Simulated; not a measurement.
**ZrNi2P2: convergence with k mesh**

Input of the first run (k mesh 3 × 3 × 3); the others differ in this setting and in those tied to it:

input.yaml

```yaml
crystal:
  lattice:
    - [-1.851315, 1.851315, 4.783766]
    - [1.851315, -1.851315, 4.783766]
    - [1.851315, 1.851315, -4.783766]
  atoms:
    - { symbol: Zr, position: [0.008422, 0.003604, 0.011673] }
    - { symbol: Ni, position: [0.734868, 0.235452, 0.492072], spin: 1.0 }
    - { symbol: Ni, position: [0.259467, 0.742196, 0.502596], spin: 1.0 }
    - { symbol: P, position: [0.383444, 0.381815, 0.000804] }
    - { symbol: P, position: [0.62476, 0.614413, 0.005406] }
hamiltonian:
  xc: pbesol
  pseudopotentials: { kind: paw, level: accurate }
magnetization:
  spin_polarized: true
kpoints:
  mp_grid: { grid: [3, 3, 3] }
scf:
  occupations: { method: gaussian, width: 0.05 }
output:
  forces: true
  stress: true
  eigenvalues: true
```

Potentials or basis: built-in PAW earlier set.

Command:

```sh
$ dft run input.yaml --threads 2 --pin off --max-ram 5632MiB --backend cpu --events-out ev --progress --plain --runs-dir out
```

The cell isn't the ideal one: atoms moved at random, drawn with an rms of 0.05 Å.

The cell comes from a database or a generator and needn't be the stable form of this composition.

Hardware: 2 threads of Arm Neoverse V2 (shared host).

Problem. The values tried are 3 × 3 × 3, 3 × 3 × 4, 4 × 4 × 5, 5 × 5 × 6, 6 × 6 × 7, 7 × 7 × 9, 9 × 9 × 11, loosest first. From which on does the pressure stay within 0.1 GPa of the tightest run that finished?

Solution. From 7 × 7 × 9 on.

| k mesh | energy less the tightest run, at zero smearing (meV/atom) | pressure (GPa) | largest force (eV/Å) | SCF cycles | CPU time (s) | peak memory (GiB) |
| --- | --- | --- | --- | --- | --- | --- |
| 3 × 3 × 3 | -9.43 | -5.62 | 0.649 | 13 | 36 | 0.61 |
| 3 × 3 × 4 | 11.24 | -5.48 | 0.602 | 13 | 48 | 0.65 |
| 4 × 4 × 5 | 1.95 | -5.88 | 0.626 | 12 | 96 | 0.89 |
| 5 × 5 × 6 | -0.79 | -5.75 | 0.627 | 12 | 180 | 1.2 |
| 6 × 6 × 7 | -0.57 | -5.80 | 0.616 | 11 | 290 | 1.8 |
| 7 × 7 × 9 | 1.05 | -5.69 | 0.620 | 11 | 500 | 2.7 |
| 9 × 9 × 11 | 0.00 | -5.64 | 0.626 | 12 | 1000 | 4.1 |

Not settled before the last step: the energy (to 1 meV/atom), the largest force (to 0.005 eV/Å). Meshes of other sizes hit other points, so gaps and Fermi surfaces needn't settle smoothly. The tightest run that finished is the yardstick and may itself not be fully converged.

Caveat, for the tightest run too: the PAW data sets come from PBE, with cores solved anew for the run's functional, which leaves a small shift of forces and pressure; the starting moments weren't kept.
